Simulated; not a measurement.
# GaO₂ (doublet): PBE, r2SCAN, PBE0, B3LYP, wB97M-V over vertical spin and charge gaps and displaced geometries, cc-pVDZ

How well do these functionals follow the top wave-function level for GaO₂ (doublet) over vertical spin and charge gaps and displaced geometries?

The runs use an electronic-structure code, Gaussian basis; cc-pVDZ, all electrons in the functionals.

To be run: PBE, r2SCAN, PBE0, B3LYP, wB97M-V, at charge 0, doublet; charge 0, quartet; charge 1, singlet; charge 1, triplet; displaced geometry v1; displaced geometry v2 (not every functional at every point).

30 further runs of the same task are left out: 9 for a known fault of the program, 6 that didn't finish, 15 set aside as unsound or not needed. Runs told in other sessions of the task aren't counted.

## 1. The geometry

The geometry is a PBE0/def2-TZVP stationary point (not a proven minimum). No spin-orbit coupling is included. The filled d shell of Ga may be among the frozen orbitals whatever the setting's name suggests.

3 atoms, charge 0, spin multiplicity 2.

Atoms are counted from 1 here; the program's logs count them from 0.

Bond lengths: Ga1–O2 1.857 Å, O2–O3 1.292 Å. Angles: Ga1–O2–O3 180.0°.

No dispersion term is added; wB97M-V holds VV10 nonlocal correlation. B3LYP takes the VWN-RPA correlation.

The geometry shown and the zero of energy belong to the point charge 0, doublet. The yardstick, UCCSDT(Q), and other wave-function levels (R restricted, U unrestricted, valence and pair active spaces) come from earlier runs.

## 2. PBE, charge 0, doublet

in.yaml reads:

```yaml
crystal:
  periodic: [false, false, false]
  atoms:
    - {symbol: Ga, position_ang: [0.000000, 0.000000, 1.669000]}
    - {symbol: O, position_ang: [0.000000, 0.000000, -0.188300]}
    - {symbol: O, position_ang: [0.000000, 0.000000, -1.480700]}
basis:
  gaussian: {orbitals: cc-pVDZ}
magnetization: {spin_polarized: true, initial_magnetization: 1}
hamiltonian: {xc: {name: PBE}}
output: {orbitals: {seedname: orbitals}}
```

Command:

```sh
> dft run in.yaml --threads 1 --pin off --events-out ev --progress --plain --max-ram 2393MiB
```

Log, cut to the lines that bear on the results:

```text
Functional definition: PBE
  name "PBE"
  cite "Perdew, Burke & Ernzerhof, Phys. Rev. Lett. 77, 3865 (1996) doi:10.1103/PhysRevLett.77.3865"
  parent pbe
[...]
648 factors; their error is unknown
[...]
mean field -56456.43741698 eV, -2074.7358075263 hartree, gradient 3.7e-5 eV, S^2 0.754320; 4 other end points of the search recorded, 0 dependent functions left out
reference -56456.43744449 eV, -2074.7358085375 hartree; 24, 23 occupied and 31, 32 virtual orbitals, 648 factors
Total energy: -56456.43744449 eV, -2074.7358085375 hartree
```

Run time: 4.1 s. Hardware: 1 thread of Arm Neoverse V2, shared host.

From the report: ⟨S²⟩ of the determinant 0.754 (pure doublet: 0.75).

## 3. PBE, charge 0, quartet

in.yaml: that of step 2 with these lines changed.

```diff
@@ -8,3 +8,3 @@
   gaussian: {orbitals: cc-pVDZ}
-magnetization: {spin_polarized: true, initial_magnetization: 1}
+magnetization: {spin_polarized: true, initial_magnetization: 3}
 hamiltonian: {xc: {name: PBE}}
```

Same command.

Log, cut to the lines that bear on the results:

```text
Functional definition: PBE
  name "PBE"
  cite "Perdew, Burke & Ernzerhof, Phys. Rev. Lett. 77, 3865 (1996) doi:10.1103/PhysRevLett.77.3865"
  parent pbe
[...]
648 factors; their error is unknown
[...]
mean field -56453.19234084 eV, -2074.6165531779 hartree, gradient 2.7e-6 eV, S^2 3.757223; 14 other end points of the search recorded, 0 dependent functions left out
reference -56453.19237239 eV, -2074.6165543372 hartree; 25, 22 occupied and 30, 33 virtual orbitals, 648 factors
Total energy: -56453.19237239 eV, -2074.6165543372 hartree
```

Wall time 17 s (1 thread of Arm Neoverse V2, shared host).

From the report: ⟨S²⟩ of the determinant 3.757 (pure quartet: 3.75).

From charge 0, doublet: +3245.1 meV.

## 4. PBE, charge 1, singlet

in.yaml: that of step 3 with these lines changed.

```diff
@@ -8,3 +8,4 @@
   gaussian: {orbitals: cc-pVDZ}
-magnetization: {spin_polarized: true, initial_magnetization: 3}
+total_charge: 1
+magnetization: {spin_polarized: true, initial_magnetization: 0}
 hamiltonian: {xc: {name: PBE}}
```

Same command.

Log, cut to the lines that bear on the results:

```text
Functional definition: PBE
  name "PBE"
  cite "Perdew, Burke & Ernzerhof, Phys. Rev. Lett. 77, 3865 (1996) doi:10.1103/PhysRevLett.77.3865"
  parent pbe
[...]
648 factors; their error is unknown
[...]
mean field -56447.65024371 eV, -2074.4128848649 hartree, gradient 8.9e-6 eV, S^2 1.001584; 12 other end points of the search recorded, 0 dependent functions left out
reference -56447.65027119 eV, -2074.4128858747 hartree; 23, 23 occupied and 32, 32 virtual orbitals, 648 factors
Total energy: -56447.65027119 eV, -2074.4128858747 hartree
```

Run time: 16 s. Hardware: 1 thread of Arm Neoverse V2, shared host.

From the report: ⟨S²⟩ of the determinant 1.002 (pure singlet: 0.00). The determinant of PBE (⟨S²⟩ 1.00) is far from a pure spin state, so its energy mixes those of several spin states; that is harmless only where they are near-degenerate.

From charge 0, doublet: +8787.2 meV.

## 5. PBE, charge 1, triplet

in.yaml: that of step 4 with these lines changed.

```diff
@@ -9,3 +9,3 @@
 total_charge: 1
-magnetization: {spin_polarized: true, initial_magnetization: 0}
+magnetization: {spin_polarized: true, initial_magnetization: 2}
 hamiltonian: {xc: {name: PBE}}
```

Same command.

Log, cut to the lines that bear on the results:

```text
Functional definition: PBE
  name "PBE"
  cite "Perdew, Burke & Ernzerhof, Phys. Rev. Lett. 77, 3865 (1996) doi:10.1103/PhysRevLett.77.3865"
  parent pbe
[...]
648 factors; their error is unknown
[...]
mean field -56448.04927863 eV, -2074.4275491277 hartree, gradient 2.4e-5 eV, S^2 2.004818; 4 other end points of the search recorded, 0 dependent functions left out
reference -56448.04930613 eV, -2074.4275501382 hartree; 24, 22 occupied and 31, 33 virtual orbitals, 648 factors
Total energy: -56448.04930613 eV, -2074.4275501382 hartree
```

Wall time 4.9 s (1 thread of Arm Neoverse V2, shared host).

From the report: ⟨S²⟩ of the determinant 2.005 (pure triplet: 2.00).

From charge 0, doublet: +8388.1 meV.

## 6. PBE, displaced geometry v1

in.yaml reads:

```yaml
crystal:
  periodic: [false, false, false]
  atoms:
    - {symbol: Ga, position_ang: [-0.015433, -0.009008, 1.690640]}
    - {symbol: O, position_ang: [-0.016266, -0.025151, -0.177813]}
    - {symbol: O, position_ang: [0.031698, 0.034159, -1.512827]}
basis:
  gaussian: {orbitals: cc-pVDZ}
magnetization: {spin_polarized: true, initial_magnetization: 1}
hamiltonian: {xc: {name: PBE}}
output: {orbitals: {seedname: orbitals}}
```

Same command.

Log, cut to the lines that bear on the results:

```text
Functional definition: PBE
  name "PBE"
  cite "Perdew, Burke & Ernzerhof, Phys. Rev. Lett. 77, 3865 (1996) doi:10.1103/PhysRevLett.77.3865"
  parent pbe
[...]
648 factors; their error is unknown
[...]
mean field -56456.43315864 eV, -2074.7356510351 hartree, gradient 4.1e-6 eV, S^2 0.753959; 4 other end points of the search recorded, 0 dependent functions left out
reference -56456.43318632 eV, -2074.7356520524 hartree; 24, 23 occupied and 31, 32 virtual orbitals, 648 factors
Total energy: -56456.43318632 eV, -2074.7356520524 hartree
```

Run time: 19 s. Hardware: 1 thread of Arm Neoverse V2, shared host.

From the report: ⟨S²⟩ of the determinant 0.754 (pure doublet: 0.75).

From charge 0, doublet: +4.3 meV.

## 7. PBE, displaced geometry v2

in.yaml reads:

```yaml
crystal:
  periodic: [false, false, false]
  atoms:
    - {symbol: Ga, position_ang: [0.084376, 0.005225, 1.663998]}
    - {symbol: O, position_ang: [-0.080498, 0.013599, -0.181709]}
    - {symbol: O, position_ang: [-0.003878, -0.018825, -1.482289]}
basis:
  gaussian: {orbitals: cc-pVDZ}
magnetization: {spin_polarized: true, initial_magnetization: 1}
hamiltonian: {xc: {name: PBE}}
output: {orbitals: {seedname: orbitals}}
```

Launched as before.

Log, cut to the lines that bear on the results:

```text
Functional definition: PBE
  name "PBE"
  cite "Perdew, Burke & Ernzerhof, Phys. Rev. Lett. 77, 3865 (1996) doi:10.1103/PhysRevLett.77.3865"
  parent pbe
[...]
648 factors; their error is unknown
[...]
mean field -56456.43837505 eV, -2074.7358427347 hartree, gradient 2.0e-6 eV, S^2 0.754182; 7 other end points of the search recorded, 0 dependent functions left out
reference -56456.43840257 eV, -2074.7358437459 hartree; 24, 23 occupied and 31, 32 virtual orbitals, 648 factors
Total energy: -56456.43840257 eV, -2074.7358437459 hartree
```

Wall time 14 s (1 thread of Arm Neoverse V2, shared host).

From the report: ⟨S²⟩ of the determinant 0.754 (pure doublet: 0.75).

From charge 0, doublet: -1.0 meV.

## 8. r2SCAN, charge 0, doublet

in.yaml reads:

```yaml
crystal:
  periodic: [false, false, false]
  atoms:
    - {symbol: Ga, position_ang: [0.000000, 0.000000, 1.669000]}
    - {symbol: O, position_ang: [0.000000, 0.000000, -0.188300]}
    - {symbol: O, position_ang: [0.000000, 0.000000, -1.480700]}
basis:
  gaussian: {orbitals: cc-pVDZ}
magnetization: {spin_polarized: true, initial_magnetization: 1}
hamiltonian: {xc: {name: r2SCAN}}
```

Launched as before.

Log, cut to the lines that bear on the results:

```text
Functional definition: r2SCAN
  name "r2SCAN"
  cite "Furness, Kaplan, Ning, Perdew & Sun, J. Phys. Chem. Lett. 11, 8208 (2020) doi:10.1021/acs.jpclett.0c02405"
  cite "Furness, Kaplan, Ning, Perdew & Sun, J. Phys. Chem. Lett. 11, 9248 (2020) doi:10.1021/acs.jpclett.0c03077"
  parent r2scan
[...]
648 factors; their error is unknown
[...]
mean field -56465.85122623 eV, -2075.0817586352 hartree, gradient 4.9e-5 eV, S^2 0.758414; 1 other end points of the search recorded, 0 dependent functions left out
reference -56465.85123762 eV, -2075.0817590538 hartree; 24, 23 occupied and 31, 32 virtual orbitals, 648 factors
Total energy: -56465.85123762 eV, -2075.0817590538 hartree
```

It took 7 s on 1 thread of Arm Neoverse V2, shared host.

From the report: ⟨S²⟩ of the determinant 0.758 (pure doublet: 0.75).

## 9. r2SCAN, charge 0, quartet

in.yaml: that of step 8 with these lines changed.

```diff
@@ -8,3 +8,3 @@
   gaussian: {orbitals: cc-pVDZ}
-magnetization: {spin_polarized: true, initial_magnetization: 1}
+magnetization: {spin_polarized: true, initial_magnetization: 3}
 hamiltonian: {xc: {name: r2SCAN}}
```

Same command.

Log, cut to the lines that bear on the results:

```text
Functional definition: r2SCAN
  name "r2SCAN"
  cite "Furness, Kaplan, Ning, Perdew & Sun, J. Phys. Chem. Lett. 11, 8208 (2020) doi:10.1021/acs.jpclett.0c02405"
  cite "Furness, Kaplan, Ning, Perdew & Sun, J. Phys. Chem. Lett. 11, 9248 (2020) doi:10.1021/acs.jpclett.0c03077"
  parent r2scan
[...]
648 factors; their error is unknown
[...]
mean field -56462.65279904 eV, -2074.9642186041 hartree, gradient 7.8e-6 eV, S^2 3.771006; 15 other end points of the search recorded, 0 dependent functions left out
reference -56462.65281061 eV, -2074.9642190292 hartree; 25, 22 occupied and 30, 33 virtual orbitals, 648 factors
Total energy: -56462.65281061 eV, -2074.9642190292 hartree
```

Run time: 48 s. Hardware: 1 thread of Arm Neoverse V2, shared host.

From the report: ⟨S²⟩ of the determinant 3.771 (pure quartet: 3.75).

From charge 0, doublet: +3198.4 meV.

## 10. r2SCAN, charge 1, singlet

in.yaml: that of step 9 with these lines changed.

```diff
@@ -8,3 +8,5 @@
   gaussian: {orbitals: cc-pVDZ}
-magnetization: {spin_polarized: true, initial_magnetization: 3}
+total_charge: 1
+magnetization: {spin_polarized: true, initial_magnetization: 0}
 hamiltonian: {xc: {name: r2SCAN}}
+output: {forces: true}
```

Same command.

Log:

```text
Functional definition: r2SCAN
  name "r2SCAN"
  cite "Furness, Kaplan, Ning, Perdew & Sun, J. Phys. Chem. Lett. 11, 8208 (2020) doi:10.1021/acs.jpclett.0c02405"
  cite "Furness, Kaplan, Ning, Perdew & Sun, J. Phys. Chem. Lett. 11, 9248 (2020) doi:10.1021/acs.jpclett.0c03077"
  parent r2scan
  parameter k0 = 0.174
  parameter k1 = 0.065
  parameter a1 = 4.9479
  exchange = r2scan_x(k0 = k0, k1 = k1, a1 = a1)
  correlation = r2scan_c
648 factors; their error is unknown
mean field evaluation 1: about -56414.8721 eV, gradient 7.6e1 eV
mean field evaluation 2: about -55845.0673 eV, gradient 2.1e2 eV
mean field evaluation 4: about -56453.2225 eV, gradient 1.9e1 eV
mean field evaluation 8: about -56455.3816 eV, gradient 5.4e0 eV
mean field evaluation 16: about -56456.3988 eV, gradient 4.7e0 eV
mean field evaluation 32: about -56456.8739 eV, gradient 2.4e-2 eV
mean field evaluation 64: about -56456.8430 eV, gradient 1.4e-3 eV
mean field evaluation 96: about -56433.3606 eV, gradient 4.6e1 eV
mean field evaluation 128: about -56456.8412 eV, gradient 2.5e-1 eV
mean field evaluation 160: about -56449.5093 eV, gradient 2.9e0 eV
mean field evaluation 192: about -56456.3700 eV, gradient 6.8e0 eV
mean field -56456.84298868 eV, -2074.7507120113 hartree, gradient 1.7e-5 eV, S^2 1.003589; 13 other end points of the search recorded, 0 dependent functions left out
the calculation of the forces begins
reference -56456.84299832 eV, -2074.7507123656 hartree; 23, 23 occupied and 32, 32 virtual orbitals, 648 factors
Total energy: -56456.84299832 eV, -2074.7507123656 hartree
Atom 0 at     0.000000     0.000000     1.669000 Å, force     0.000000     0.000000     4.491472 eV/Å
Atom 1 at     0.000000     0.000000    -0.188300 Å, force     0.000000    -0.000000    -8.273760 eV/Å
Atom 2 at     0.000000     0.000000    -1.480700 Å, force    -0.000000     0.000000     3.782288 eV/Å
Dipole moment:    -0.000000     0.000000    -0.113110 e Å
```

Run time: 51 s. Hardware: 1 thread of Arm Neoverse V2, shared host.

From the report: ⟨S²⟩ of the determinant 1.004 (pure singlet: 0.00). The determinant of r2SCAN (⟨S²⟩ 1.00) is far from a pure spin state, so its energy mixes those of several spin states; that is harmless only where they are near-degenerate.

From charge 0, doublet: +9008.2 meV.

## 11. r2SCAN, charge 1, triplet

in.yaml: that of step 10 with these lines changed.

```diff
@@ -9,4 +9,3 @@
 total_charge: 1
-magnetization: {spin_polarized: true, initial_magnetization: 0}
+magnetization: {spin_polarized: true, initial_magnetization: 2}
 hamiltonian: {xc: {name: r2SCAN}}
-output: {forces: true}
```

Same command.

Log, cut to the lines that bear on the results:

```text
Functional definition: r2SCAN
  name "r2SCAN"
  cite "Furness, Kaplan, Ning, Perdew & Sun, J. Phys. Chem. Lett. 11, 8208 (2020) doi:10.1021/acs.jpclett.0c02405"
  cite "Furness, Kaplan, Ning, Perdew & Sun, J. Phys. Chem. Lett. 11, 9248 (2020) doi:10.1021/acs.jpclett.0c03077"
  parent r2scan
[...]
648 factors; their error is unknown
[...]
mean field -56457.37344638 eV, -2074.7702059723 hartree, gradient 2.3e-5 eV, S^2 2.010588; 4 other end points of the search recorded, 0 dependent functions left out
reference -56457.37345602 eV, -2074.7702063267 hartree; 24, 22 occupied and 31, 33 virtual orbitals, 648 factors
Total energy: -56457.37345602 eV, -2074.7702063267 hartree
```

It took 13 s on 1 thread of Arm Neoverse V2, shared host.

From the report: ⟨S²⟩ of the determinant 2.011 (pure triplet: 2.00).

From charge 0, doublet: +8477.8 meV.

## 12. r2SCAN, displaced geometry v1

in.yaml reads:

```yaml
crystal:
  periodic: [false, false, false]
  atoms:
    - {symbol: Ga, position_ang: [-0.015433, -0.009008, 1.690640]}
    - {symbol: O, position_ang: [-0.016266, -0.025151, -0.177813]}
    - {symbol: O, position_ang: [0.031698, 0.034159, -1.512827]}
basis:
  gaussian: {orbitals: cc-pVDZ}
magnetization: {spin_polarized: true, initial_magnetization: 1}
hamiltonian: {xc: {name: r2SCAN}}
output: {forces: true}
```

The command is unchanged.

Log:

```text
Functional definition: r2SCAN
  name "r2SCAN"
  cite "Furness, Kaplan, Ning, Perdew & Sun, J. Phys. Chem. Lett. 11, 8208 (2020) doi:10.1021/acs.jpclett.0c02405"
  cite "Furness, Kaplan, Ning, Perdew & Sun, J. Phys. Chem. Lett. 11, 9248 (2020) doi:10.1021/acs.jpclett.0c03077"
  parent r2scan
  parameter k0 = 0.174
  parameter k1 = 0.065
  parameter a1 = 4.9479
  exchange = r2scan_x(k0 = k0, k1 = k1, a1 = a1)
  correlation = r2scan_c
648 factors; their error is unknown
mean field evaluation 1: about -56462.6750 eV, gradient 2.5e1 eV
mean field evaluation 2: about -56389.9931 eV, gradient 1.0e2 eV
mean field evaluation 4: about -56464.9132 eV, gradient 1.6e1 eV
mean field evaluation 8: about -56465.8660 eV, gradient 4.9e-2 eV
mean field evaluation 16: about -56465.8337 eV, gradient 3.0e-4 eV
mean field evaluation 32: about -56465.5837 eV, gradient 6.2e0 eV
mean field evaluation 64: about -56465.8336 eV, gradient 2.0e-4 eV
mean field -56465.83368495 eV, -2075.0811140051 hartree, gradient 1.0e-10 eV, S^2 0.757262; 4 other end points of the search recorded, 0 dependent functions left out
the calculation of the forces begins
reference -56465.83369638 eV, -2075.0811144251 hartree; 24, 23 occupied and 31, 32 virtual orbitals, 648 factors
Total energy: -56465.83369638 eV, -2075.0811144251 hartree
Atom 0 at    -0.015433    -0.009008     1.690640 Å, force     0.004584     0.007024     0.042083 eV/Å
Atom 1 at    -0.016266    -0.025151    -0.177813 Å, force     0.034172     0.039479    -1.298633 eV/Å
Atom 2 at     0.031698     0.034159    -1.512827 Å, force    -0.038756    -0.046503     1.256550 eV/Å
Dipole moment:    -0.001295     0.002768     0.582923 e Å
```

It took 74 s on 1 thread of Arm Neoverse V2, shared host.

From the report: ⟨S²⟩ of the determinant 0.757 (pure doublet: 0.75).

From charge 0, doublet: +17.5 meV.

## 13. r2SCAN, displaced geometry v2

in.yaml reads:

```yaml
crystal:
  periodic: [false, false, false]
  atoms:
    - {symbol: Ga, position_ang: [0.084376, 0.005225, 1.663998]}
    - {symbol: O, position_ang: [-0.080498, 0.013599, -0.181709]}
    - {symbol: O, position_ang: [-0.003878, -0.018825, -1.482289]}
basis:
  gaussian: {orbitals: cc-pVDZ}
magnetization: {spin_polarized: true, initial_magnetization: 1}
hamiltonian: {xc: {name: r2SCAN}}
output: {forces: true}
```

Launched as before.

Log:

```text
Functional definition: r2SCAN
  name "r2SCAN"
  cite "Furness, Kaplan, Ning, Perdew & Sun, J. Phys. Chem. Lett. 11, 8208 (2020) doi:10.1021/acs.jpclett.0c02405"
  cite "Furness, Kaplan, Ning, Perdew & Sun, J. Phys. Chem. Lett. 11, 9248 (2020) doi:10.1021/acs.jpclett.0c03077"
  parent r2scan
  parameter k0 = 0.174
  parameter k1 = 0.065
  parameter a1 = 4.9479
  exchange = r2scan_x(k0 = k0, k1 = k1, a1 = a1)
  correlation = r2scan_c
648 factors; their error is unknown
mean field evaluation 1: about -56461.8201 eV, gradient 2.8e1 eV
mean field evaluation 2: about -56374.3007 eV, gradient 1.1e2 eV
mean field evaluation 4: about -56464.6758 eV, gradient 1.9e1 eV
mean field evaluation 8: about -56465.8845 eV, gradient 5.0e-2 eV
mean field evaluation 16: about -56465.8538 eV, gradient 4.0e-4 eV
mean field evaluation 32: about -56465.6116 eV, gradient 6.0e0 eV
mean field evaluation 64: about -56465.8461 eV, gradient 1.3e0 eV
mean field -56465.85382610 eV, -2075.0818541786 hartree, gradient 5.2e-10 eV, S^2 0.758030; 4 other end points of the search recorded, 0 dependent functions left out
the calculation of the forces begins
reference -56465.85383749 eV, -2075.0818545973 hartree; 24, 23 occupied and 31, 32 virtual orbitals, 648 factors
Total energy: -56465.85383749 eV, -2075.0818545973 hartree
Atom 0 at     0.084376     0.005225     1.663998 Å, force     0.046290    -0.004031     0.391119 eV/Å
Atom 1 at    -0.080498     0.013599    -0.181709 Å, force    -0.063993     0.007908    -0.364071 eV/Å
Atom 2 at    -0.003878    -0.018825    -1.482289 Å, force     0.017703    -0.003877    -0.027048 eV/Å
Dipole moment:     0.041140    -0.001076     0.537218 e Å
```

It took 58 s on 1 thread of Arm Neoverse V2, shared host.

From the report: ⟨S²⟩ of the determinant 0.758 (pure doublet: 0.75).

From charge 0, doublet: -2.6 meV.

[end of part 1 of 3]
